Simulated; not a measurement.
# CH3ClO3W: one molecule under many settings, part 2 of 2

Gaussian basis; the settings change from run to run.

**7. RPBE/def2-TZVPD**

Set apart from the defaults: multiplicity 3, coordinates scaled by 0.96, relativity set to none.

in.yaml reads:

```yaml
crystal:
  periodic: [false, false, false]
  atoms:
    - {symbol: C, position_ang: [0.126398, -1.188014, 1.021163]}
    - {symbol: O, position_ang: [-0.232058, -0.005789, 0.476106]}
    - {symbol: W, position_ang: [-0.105845, 1.065817, -0.925573]}
    - {symbol: O, position_ang: [-0.615559, 0.271763, -2.258362]}
    - {symbol: O, position_ang: [1.462864, 1.445374, -1.174668]}
    - {symbol: Cl, position_ang: [-1.278853, 2.883269, -0.643888]}
    - {symbol: H, position_ang: [-0.328472, -1.266430, 1.961518]}
    - {symbol: H, position_ang: [-0.196670, -1.976957, 0.410565]}
    - {symbol: H, position_ang: [1.168194, -1.229032, 1.133137]}
basis:
  gaussian: {orbitals: def2-TZVPD}
magnetization: {spin_polarized: true, initial_magnetization: 2}
hamiltonian: {xc: {name: RPBE}, pseudopotentials: {relativity: none}}
output: {forces: true}
```

Launch:

```
$ dft run in.yaml --threads 4 --pin off --events-out ev --progress --plain --max-ram 11315MiB
```

Log (excerpt; [...] marks lines left out):

```text
Functional definition: RPBE
  name "RPBE"
  cite "Hammer, Hansen & Nørskov, Phys. Rev. B 59, 7413 (1999) doi:10.1103/PhysRevB.59.7413"
  cite "Perdew, Burke & Ernzerhof, Phys. Rev. Lett. 77, 3865 (1996) doi:10.1103/PhysRevLett.77.3865"
[...]
1505 factors; their error is unknown
[...]
mean field -21579.11033528 eV, -793.0176779751 hartree, gradient 9.0e-6 eV, S^2 2.004995; 9 other end points of the search recorded, 0 dependent functions left out
[...]
reference -21579.11041764 eV, -793.0176810020 hartree; 33, 31 occupied and 240, 242 virtual orbitals, 1505 factors
Total energy: -21579.11041764 eV, -793.0176810020 hartree
Atom 0 at     0.126398    -1.188014     1.021163 Å, force    -0.031764    -0.188958     0.164575 eV/Å
Atom 1 at    -0.232058    -0.005789     0.476106 Å, force    -1.677974    -1.446292     4.910871 eV/Å
Atom 2 at    -0.105845     1.065817    -0.925573 Å, force    -4.088511     4.221486     3.205457 eV/Å
Atom 3 at    -0.615559     0.271763    -2.258362 Å, force    -3.720341    -5.495022    -8.707811 eV/Å
Atom 4 at     1.462864     1.445374    -1.174668 Å, force    10.604116     2.562512    -1.257711 eV/Å
Atom 5 at    -1.278853     2.883269    -0.643888 Å, force    -2.008845     2.827205     0.780627 eV/Å
Atom 6 at    -0.328472    -1.266430     1.961518 Å, force    -0.781917    -0.361020     1.883722 eV/Å
Atom 7 at    -0.196670    -1.976957     0.410565 Å, force    -0.467178    -1.784033    -1.192322 eV/Å
Atom 8 at     1.168194    -1.229032     1.133137 Å, force     2.172414    -0.335878     0.212593 eV/Å
Dipole moment:     0.069331    -0.539207     0.445129 e Å
```

Run time: 67 s. Hardware: 4 threads of Arm Neoverse V2, shared host; peak memory 1.2 GiB.

Largest force 10.982 eV/Å, dipole 3.37 D, ⟨S²⟩ 2.005.

**8. wPBEh/def2-TZVPP**

This run has a grid of angular degree 23, the search for lower states set to light.

in.yaml reads:

```yaml
crystal:
  periodic: [false, false, false]
  atoms:
    - {symbol: C, position_ang: [0.131665, -1.237515, 1.063711]}
    - {symbol: O, position_ang: [-0.241727, -0.006030, 0.495944]}
    - {symbol: W, position_ang: [-0.110255, 1.110226, -0.964138]}
    - {symbol: O, position_ang: [-0.641207, 0.283086, -2.352460]}
    - {symbol: O, position_ang: [1.523816, 1.505597, -1.223612]}
    - {symbol: Cl, position_ang: [-1.332138, 3.003405, -0.670716]}
    - {symbol: H, position_ang: [-0.342158, -1.319198, 2.043248]}
    - {symbol: H, position_ang: [-0.204864, -2.059330, 0.427672]}
    - {symbol: H, position_ang: [1.216869, -1.280242, 1.180351]}
basis:
  gaussian: {orbitals: def2-TZVPP, final_grid: {core_spheres: 8, valence_spheres: 7, degree: 23}}
hamiltonian: {xc: {name: wPBEh}}
scf: {lower_state_search: light}
```

Same command.

Log (excerpt; [...] marks lines left out):

```text
Functional definition: wPBEh
  name "wPBEh"
  cite "Heyd, Scuseria & Ernzerhof, J. Chem. Phys. 118, 8207 (2003) doi:10.1063/1.1564060"
  cite "Krukau, Vydrov, Izmaylov & Scuseria, J. Chem. Phys. 125, 224106 (2006) doi:10.1063/1.2404663"
  cite "Heyd & Scuseria, J. Chem. Phys. 120, 7274 (2004) doi:10.1063/1.1668634"
  cite "Ernzerhof & Perdew, J. Chem. Phys. 109, 3313 (1998) doi:10.1063/1.476928"
  cite "Perdew, Burke & Ernzerhof, Phys. Rev. Lett. 77, 3865 (1996) doi:10.1103/PhysRevLett.77.3865"
  parent pbe
[...]
1535 factors; their error is unknown
113 factors; integrals over basis functions are off by at most 3.0e-7 eV
[...]
mean field -21573.61343968 eV, -792.8156707880 hartree, gradient 4.5e-5 eV, S^2 0.000000; 0 other end points of the search recorded, 0 dependent functions left out
reference -21573.61348433 eV, -792.8156724286 hartree; 32, 32 occupied and 232, 232 virtual orbitals, 1535 factors
Total energy: -21573.61348433 eV, -792.8156724286 hartree
```

Run time: 2.5 s. Hardware: 4 threads of Arm Neoverse V2, shared host; peak memory 0.61 GiB.

**9. PBE-QIDH/def2-TZVP**

Set apart from the defaults: high accuracy.

in.yaml, as its differences from that of step 8:

```diff
@@ -13,4 +13,5 @@
 basis:
-  gaussian: {orbitals: def2-TZVPP, final_grid: {core_spheres: 8, valence_spheres: 7, degree: 23}}
-hamiltonian: {xc: {name: wPBEh}}
-scf: {lower_state_search: light}
+  gaussian: {orbitals: def2-TZVP}
+hamiltonian: {xc: {name: PBE-QIDH}}
+accuracy: high
+output: {forces: true}
```

Same command.

Log (excerpt; [...] marks lines left out):

```text
Functional definition: PBE-QIDH
  name "PBE-QIDH"
  cite "Brémond, Sancho-García, Pérez-Jiménez & Adamo, J. Chem. Phys. 141, 031101 (2014) doi:10.1063/1.4890314"
  cite "Perdew, Burke & Ernzerhof, Phys. Rev. Lett. 77, 3865 (1996) doi:10.1103/PhysRevLett.77.3865"
[...]
3846 factors; integrals over basis functions are off by at most 5.2e-8 eV
[...]
mean field -21549.80101639 eV, -791.9405803727 hartree, gradient 9.7e-8 eV, S^2 0.000000; 0 other end points of the search recorded, 0 dependent functions left out
9 core orbitals not correlated: weight in the atoms' cores, before any rotation towards them, 1.000 or more for the frozen orbitals, at most 0.000 for the correlated occupied ones
reference -21549.80101781 eV, -791.9405804247 hartree; 23, 23 occupied and 187, 187 virtual orbitals, 3846 factors
second order -47.31828749 eV of doubles, -0.00000000 eV of singles
[...]
Total energy: -21565.57378030 eV, -792.5202187553 hartree
Atom 0 at     0.131665    -1.237515     1.063711 Å, force     0.011906    -0.092960     0.072743 eV/Å
Atom 1 at    -0.241727    -0.006030     0.495944 Å, force     0.053535    -0.074868    -0.024701 eV/Å
Atom 2 at    -0.110255     1.110226    -0.964138 Å, force    -0.301430     0.106446     0.465269 eV/Å
Atom 3 at    -0.641207     0.283086    -2.352460 Å, force    -0.050500    -0.149825    -0.290403 eV/Å
Atom 4 at     1.523816     1.505597    -1.223612 Å, force     0.308801     0.053979    -0.102724 eV/Å
Atom 5 at    -1.332138     3.003405    -0.670716 Å, force     0.019658    -0.010342    -0.026825 eV/Å
Atom 6 at    -0.342158    -1.319198     2.043248 Å, force     0.070930     0.018457    -0.152006 eV/Å
Atom 7 at    -0.204864    -2.059330     0.427672 Å, force     0.048314     0.132279     0.084502 eV/Å
Atom 8 at     1.216869    -1.280242     1.180351 Å, force    -0.161214     0.016832    -0.025855 eV/Å
Dipole moment:    -0.082213    -0.466860     0.647458 e Å
```

Wall time 43 s (4 threads of Arm Neoverse V2, shared host); peak memory 1.5 GiB.

Largest force 0.565 eV/Å, dipole 3.85 D.

**10. rPW86-PBE/def2-TZVPP**

Set apart from the defaults: atoms shaken by 0.08 Å, rVV10 dispersion.

in.yaml reads:

```yaml
crystal:
  periodic: [false, false, false]
  atoms:
    - {symbol: C, position_ang: [0.192434, -1.246806, 1.077767]}
    - {symbol: O, position_ang: [-0.186208, 0.037182, 0.577267]}
    - {symbol: W, position_ang: [-0.170244, 1.203026, -0.945126]}
    - {symbol: O, position_ang: [-0.467334, 0.252441, -2.317987]}
    - {symbol: O, position_ang: [1.507994, 1.587604, -1.125495]}
    - {symbol: Cl, position_ang: [-1.474683, 3.040277, -0.694864]}
    - {symbol: H, position_ang: [-0.489574, -1.374203, 2.163319]}
    - {symbol: H, position_ang: [-0.137383, -1.895671, 0.393165]}
    - {symbol: H, position_ang: [1.314499, -1.284601, 1.170996]}
basis:
  gaussian: {orbitals: def2-TZVPP}
hamiltonian: {xc: {name: rPW86-PBE}, dispersion: rvv10}
output: {forces: true}
```

The command is unchanged.

Log (excerpt; [...] marks lines left out):

```text
Functional definition: rPW86-PBE+rVV10
  name "rPW86-PBE+rVV10"
  cite "Murray, Lee & Langreth, J. Chem. Theory Comput. 5, 2754 (2009) doi:10.1021/ct900365q"
  cite "Perdew, Burke & Ernzerhof, Phys. Rev. Lett. 77, 3865 (1996) doi:10.1103/PhysRevLett.77.3865"
  cite "Vydrov & Van Voorhis, J. Chem. Phys. 133, 244103 (2010) doi:10.1063/1.3521275"
  cite "Sabatini, Gorni & de Gironcoli, Phys. Rev. B 87, 041108(R) (2013) doi:10.1103/PhysRevB.87.041108"
  parent "pbe"
[...]
1439 factors; their error is unknown
[...]
mean field -21605.96081080 eV, -794.0044147505 hartree, gradient 9.9e-6 eV, S^2 0.000000; 0 other end points of the search recorded, 0 dependent functions left out
[...]
reference -21605.96093173 eV, -794.0044191946 hartree; 32, 32 occupied and 232, 232 virtual orbitals, 1439 factors
Total energy: -21605.96093173 eV, -794.0044191946 hartree
Atom 0 at     0.192434    -1.246806     1.077767 Å, force    -0.187057     2.699961     4.561414 eV/Å
Atom 1 at    -0.186208     0.037182     0.577267 Å, force    -0.309151     1.310891    -0.694574 eV/Å
Atom 2 at    -0.170244     1.203026    -0.945126 Å, force     1.890139    -1.289840     2.431313 eV/Å
Atom 3 at    -0.467334     0.252441    -2.317987 Å, force    -0.913962    -0.772069    -1.502418 eV/Å
Atom 4 at     1.507994     1.587604    -1.125495 Å, force    -0.123248     0.556009     0.045339 eV/Å
Atom 5 at    -1.474683     3.040277    -0.694864 Å, force    -0.441075     0.560637    -0.061030 eV/Å
Atom 6 at    -0.489574    -1.374203     2.163319 Å, force     2.304807     0.095607    -2.823016 eV/Å
Atom 7 at    -0.137383    -1.895671     0.393165 Å, force    -1.208330    -3.090034    -2.382963 eV/Å
Atom 8 at     1.314499    -1.284601     1.170996 Å, force    -1.012124    -0.071161     0.425935 eV/Å
Dipole moment:    -0.221292    -0.357682     0.534615 e Å
```

Wall time 9 s (4 threads of Arm Neoverse V2, shared host); peak memory 0.47 GiB.

Largest force 5.304 eV/Å, dipole 3.27 D.

**11. All runs side by side**

```tsv
level	charge	multiplicity	geometry	functions	energy (eV)	time
B97M-V/def2-SVPD	0	1	relaxed	175	-21566.379	9.5 s
BHLYP/ANO-RCC-VTZP	-1	2	shaken	300	-459105.799	72 s
CAM-B3LYP/def2-SVP	0	1	shaken	121	-21565.140	4.1 s
wPBEh/def2-TZVPP	0	1	relaxed	264	-21573.601	5.5 s
revPBE/def2-TZVPD	0	1	relaxed	273	-21582.552	3.7 s
RPBE/def2-TZVPD	0	3	scaled	273	-21579.110	67 s
wPBEh/def2-TZVPP	0	1	relaxed	264	-21573.613	2.5 s
PBE-QIDH/def2-TZVP	0	1	relaxed	219	-21565.574	43 s
rPW86-PBE/def2-TZVPP	0	1	shaken	264	-21605.961	9 s
```

**12. Results**

What follows sums up all 2 parts.

| quantity | value |
| --- | --- |
| runs | 9 |
| quickest | wPBEh/def2-TZVPP, 2.5 s |
| slowest | BHLYP/ANO-RCC-VTZP, 72 s |
| spread of total energies, same state and geometry | 17.0 eV |
| dipole, same state and geometry | 3.85 to 3.97 D |

In words: Run time spans a factor of 29, from wPBEh/def2-TZVPP to BHLYP/ANO-RCC-VTZP. The jobs differ in tasks and options as well as level. The totals spread over 17 eV; they can't be compared across methods or bases. At the PBE0-D4/def2-TZVP geometry and in the same state, the sound runs without point charges leave forces up to 1.58 eV/Å (revPBE/def2-TZVPD), against 5.3 eV/Å where the atoms were moved. At that geometry and state the dipole changes by 3 % between the lowest and highest value.
